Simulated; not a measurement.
# CsGeI3: testing the settings of Wannier runs

Which of these Wannier inputs for CsGeI3 end well? Each is run as it stands.

Program: an electronic-structure code. Level of theory: plane waves, PAW; the settings change from run to run, as each input shows. These are calculated values, not measurements.

1 further run of the same task is left out (it didn't finish).

**1. The starting structure**

Symmetry: R3m, No. 160, trigonal system. Conventional cell: a = 8.458 Å, b = 8.458 Å, c = 10.968 Å, α = 90.00°, β = 90.00°, γ = 120.00°. Cs (site symmetry 3m) is surrounded by 12 I at 4.23 to 4.45 Å. Ge (site symmetry 3m) has 3 I at 2.74 Å as nearest neighbours. Around I (site symmetry m) lie 1 Ge at 2.74 Å.

Coordinates:

```
Cs Ge I
1.0
     4.22904    2.44164    3.65593
    -4.22904    2.44164    3.65593
     0.00000   -4.88327    3.65593
Cs Ge I
1 1 3
Direct
  0.01064 0.01064 0.01064
  0.54628 0.54628 0.54628
  0.50493 0.99524 0.50493
  0.50493 0.50493 0.99524
  0.99524 0.50493 0.50493
```

Cell and atoms come from an earlier r2SCAN relaxation. No run includes spin-orbit coupling, which matters for Cs, I.

**2. Try 1**

input.yaml

```yaml
crystal:
  lattice:
    - [4.2290364973, 2.4416353602, 3.6559296296]
    - [-4.2290364973, 2.4416353602, 3.6559296296]
    - [0.0, -4.8832707202, 3.6559296297]
  atoms:
    - { symbol: Cs, position: [0.0106449252, 0.0106449252, 0.0106449252] }
    - { symbol: Ge, position: [0.5462823384, 0.5462823384, 0.5462823384] }
    - { symbol: I, position: [0.504931191, 0.9952403543, 0.504931191] }
    - { symbol: I, position: [0.504931191, 0.504931191, 0.9952403543] }
    - { symbol: I, position: [0.9952403543, 0.504931191, 0.504931191] }
kpoints:
  mp_grid: { grid: [4, 4, 4] }
  band_path:
    path:
      - [[0.0, 0.0, 0.0], [0.5, 0.5, 0.5], [0.5359787087796, 0.4640212912204, 0.5]]
      - [[0.5, -0.4640212912204, 0.4640212912204], [0.5, 4.900813571408e-17, -3.567927578109e-17], [0.0, 0.0, 0.0], [0.4820106456102, -0.4820106456102, -3.241494507368e-17]]
      - [[0.5179893543898, 7.892471201483e-17, 0.4820106456102], [0.5, 2.257431480715e-17, 0.5], [0.0, 0.0, 0.0]]
    npoints: 10
hamiltonian:
  xc: pbe
scf:
  occupations: { method: fixed }
  n_extra_bands: 6
output:
  forces: false
  stress: false
  eigenvalues: true
  wannier:
    kmesh: [3, 3, 3]
    projections:
      - { species: I, l: s, shell: 5 }
      - { species: I, l: p, shell: 5 }
      - { species: Ge, l: s, shell: 4 }
      - { species: Ge, l: p, shell: 4 }
    minimise: true
    write_hr: true
    conv_tol: 1.0e-08
    max_iter: 1000
  write_density: true
  write_potential: true
  elf: true
  volumetric_format: npy
```

Launch:

```sh
> dft run input.yaml --threads 2 --pin off --max-ram 29491MiB --backend cpu --events-out ev --progress --plain --runs-dir out
```

Standard output, shortened:

```text
scf.n_extra_bands = 6 over 37 filled bands (N_el = 74.0): the run solves 43 bands
[...]
Pseudopotentials: kind: paw
Pseudopotential: Cs, paw, valence charge 9, recommended cutoff 420 eV (normal), Cs.paw
Pseudopotential: Ge, paw, valence charge 14, recommended cutoff 420 eV (normal), Ge.paw
Pseudopotential: I, paw, valence charge 17, recommended cutoff 420 eV (normal), I.paw
Functional definition: PBE
[...]
Crystal: 5 atoms, lattice volume = 226.502 Å³
Basis set: ecut = 420 eV, 4441 PW (Γ)
Bands: 43, of which v1, the nominal top of the filled ones, is band 37 counted from 1 (36 counted from 0)
Symmetry: 6 space group operations
Space group: R3m (ITA 160), of the structure as read, at distance tolerance 6.1e-5 Å
k-points: 13 of 64 (time reversal used)
[...]
SCF iter   1: F=—  HF=-32508.696943 eV  |F-HF|=—  |Δ(HF+E_count)|=         —  Δρ=8.66e-4  dr2=1.73e-3  ethr=1.77e-3  ⟨swp⟩=5.8  Hψ=1857  notcnv=0  defer=43
[...]
SCF iter   7: F=-32508.694965 eV  HF=-32508.694965 eV  |F-HF|=1.28e-9  |Δ(HF+E_count)|=   1.07e-7  Δρ=1.32e-6  dr2=4.19e-9  ethr=1.35e-10  ⟨swp⟩=14.3  Hψ=2651  notcnv=0
[...]
NSCF: frozen V_eff on 73 k-points
NSCF: frozen V_eff on 9 k-points
the Wannier pass solved 9 of the 27 points of its mesh, and has the states at the others by symmetry: states obtained by the crystal's operations at points that were solved too leave a residual of 2.83e-13 eV (read by the count's bands and the next), within 1.67e-5 eV
NSCF: frozen V_eff on 9 k-points
the Wannier pass solved 9 of the 27 points of its mesh, and has the states at the others by symmetry: states obtained by the crystal's operations at points that were solved too leave a residual of 3.37e-13 eV (read by the count's bands and the next), within 1.67e-5 eV
SCF converged after 7 iterations
Free energy (F): -32508.694965 eV
[...]
E sigma→0 (E₀):  -32508.694965 eV
Fermi energy:    4.569156 eV
[...]
--- Band table (eV; the first three rows and the last of 13) ---
[...]
Wannier search: line search 1 of at most 1000: gauge-dependent spread (as the search counts it) 10.4791556 Å², largest recent change 9.1e-1 Å² and fall left 8.9e-3 Å² against conv_tol 1.0e-8 Å², 0 stops escaped
```

Wall time 25 s (2 threads of AMD EPYC 7R13 (Zen 3), shared host); peak memory 0.84 GiB.

wannier.win names the bands that the functions span: 22-24, 28-37, combinations of 38-45 (counted from 1; 37 are filled). Combinations are drawn from entangled bands, so such a model needn't follow any one band.

The head of wannier.spreads.toml:

```toml
omega_i_ang2 = 27.44741977197225
omega_d_ang2 = 0.049070821635977833
omega_od_ang2 = 5.424630421812257
omega_total_ang2 = 32.92112101542048
least_projectability = 0.5734851412409617
# wannier90.x and postw90.x on this run's .mmn sum over other b-vectors or weights: another spread, other centres, another Hall conductivity
b_vectors_match_mmn = false
n_iter = 59
converged = true
rejected_fitted_steps = 0
```

The functions (centres in Å, on-site energies from the top of the filled bands):

```
 n       x       y      z  spread (Å²)  on-site (eV)  nearest atoms  distance (Å)
 1  -2.124   0.689  7.580        1.731        -4.377             I3          0.57
 2   0.000  -2.296  6.766        1.803        -4.357             I4          0.57
 3   2.124   0.689  7.580        1.731        -4.377             I5          0.57
 4  -2.596   1.499  7.435        1.932        -3.786             I3          0.61
 5  -1.659   1.495  7.580        1.731        -4.377             I3          0.57
 6  -1.988   1.148  6.766        1.803        -4.357             I3          0.57
 7   0.000  -2.998  7.435        1.932        -3.786             I4          0.61
 8  -0.466  -2.184  7.580        1.731        -4.377             I4          0.57
 9   0.466  -2.184  7.580        1.731        -4.377             I4          0.57
10   2.596   1.499  7.435        1.932        -3.786             I5          0.61
11   1.659   1.495  7.580        1.731        -4.377             I5          0.57
12   1.988   1.148  6.766        1.803        -4.357             I5          0.57
13   0.575  -0.332  5.800        2.886        -0.813            Ge2          0.69
14   0.000   0.000  6.682        2.673        -1.510            Ge2          0.69
15  -0.575  -0.332  5.800        2.886        -0.813            Ge2          0.69
16   0.000   0.664  5.800        2.886        -0.813            Ge2          0.69
```

Along the path each interpolated band stays within 0.03, 0.01, 0.01, 0.02, 0.06, 0.07, 0.08, 0.08, 0.08, 0.05, 0.03, 0.03 and so on, 1.09 at most for the rest, eV of the nearest computed level, from the lowest band up.

Misses of an eV or more mean that the model does not follow those bands.

**3. Try 2**

Changes to input.yaml since step 2:

```diff
@@ -23,3 +23,3 @@
   occupations: { method: fixed }
-  n_extra_bands: 6
+  n_extra_bands: 13
 output:
@@ -31,5 +31,4 @@
     projections:
-      - { species: I, l: s, shell: 5 }
+      - { species: Cs, l: s, shell: 6 }
       - { species: I, l: p, shell: 5 }
-      - { species: Ge, l: s, shell: 4 }
       - { species: Ge, l: p, shell: 4 }
@@ -39,5 +38,2 @@
     max_iter: 1000
-  write_density: true
-  write_potential: true
-  elf: true
-  volumetric_format: npy
+    disentanglement: { window: [-5.43, 17.65], frozen_window: [-2.43, 6.45] }
```

Launch:

```sh
> dft run input.yaml --threads 2 --pin off --max-ram 29491MiB --backend cpu --events-out ev --progress --plain --runs-dir out
```

Standard output, shortened:

```text
scf.n_extra_bands = 13 over 37 filled bands (N_el = 74.0): the run solves 50 bands
[...]
[... 5 set-up lines as earlier in the session ...]
[...]
Crystal: 5 atoms, lattice volume = 226.502 Å³
Basis set: ecut = 420 eV, 4441 PW (Γ)
Bands: 50, of which v1, the nominal top of the filled ones, is band 37 counted from 1 (36 counted from 0)
[... 2 set-up lines as earlier in the session ...]
k-points: 13 of 64 (time reversal used)
[...]
NSCF: frozen V_eff on 9 k-points
the Wannier pass solved 9 of the 27 points of its mesh, and has the states at the others by symmetry: states obtained by the crystal's operations at points that were solved too leave a residual of 3.75e-13 eV (read by the count's bands and the next), within 1.67e-5 eV
NSCF: frozen V_eff on 9 k-points
the Wannier pass solved 9 of the 27 points of its mesh, and has the states at the others by symmetry: states obtained by the crystal's operations at points that were solved too leave a residual of 5.47e-13 eV (read by the count's bands and the next), within 1.67e-5 eV
SCF converged after 7 iterations
Free energy (F): -32508.694965 eV
[...]
E sigma→0 (E₀):  -32508.694965 eV
Fermi energy:    4.569161 eV
[...]
--- Band table (eV; the first three rows and the last of 13) ---
[...]
Wannier search: line search 1 of at most 1000: gauge-dependent spread (as the search counts it) 36.2677610 Å², largest recent change 2.9e1 Å² and fall left 2.8e0 Å² against conv_tol 1.0e-8 Å², 0 stops escaped
```

Wall time 40 s (2 threads of AMD EPYC 7R13 (Zen 3), shared host); peak memory 0.82 GiB.

The windows are typed on the program's own energy scale, on which the last band filled by count tops at 4.57 eV.

The head of wannier.spreads.toml:

```toml
omega_i_ang2 = 24.984526092883375
omega_d_ang2 = 0.0011478924529535021
omega_od_ang2 = 1.6007843571430729
omega_total_ang2 = 26.5864583424794
least_projectability = 6.119280343720786e-5
# wannier90.x and postw90.x on this run's .mmn sum over other b-vectors or weights: another spread, other centres, another Hall conductivity
b_vectors_match_mmn = false
n_iter = 86
converged = true
rejected_fitted_steps = 3
dis_converged = true
dis_n_iter = 610
dis_n_moved = 0
```

The functions (centres in Å, on-site energies from the top of the filled bands):

```
 n       x       y       z  spread (Å²)  on-site (eV)  nearest atoms  distance (Å)
 1   0.000   0.000  -4.335        2.031        -0.547            Ge2          0.64
 2  -2.068   1.188   7.322        2.205        -1.877             I3          0.01
 3  -2.195   1.267   7.407        1.887        -1.457             I3          0.16
 4  -2.063   1.197   7.322        2.205        -1.877             I3          0.01
 5   0.005  -2.385   7.322        2.205        -1.877             I4          0.01
 6  -0.005  -2.385   7.322        2.205        -1.877             I4          0.01
 7   0.000  -2.535   7.407        1.887        -1.457             I4          0.16
 8   2.068   1.188   7.322        2.205        -1.877             I5          0.01
 9   2.195   1.267   7.407        1.887        -1.457             I5          0.16
10   2.063   1.197   7.322        2.205        -1.877             I5          0.01
11   0.000   0.589   5.807        1.888        -0.269            Ge2          0.62
12   0.510  -0.295   5.807        1.888        -0.269            Ge2          0.62
13  -0.510  -0.295   5.807        1.888        -0.269            Ge2          0.62
```

Along the path each interpolated band stays within 0.08, 0.04, 0.03, 0.08, 0.06, 0.06, 0.04, 0.01, 0.02, 0.05, 0.42, 0.36 and so on, 0.36 at most for the rest, eV of the nearest computed level, from the lowest band up; bands outside the frozen window needn't match, and between the mesh's points a coarse mesh lets the others stray too.

The least projectability is 0.00: some state is hardly reached by the trial orbitals.

(Part 1 of 2 ends here.)
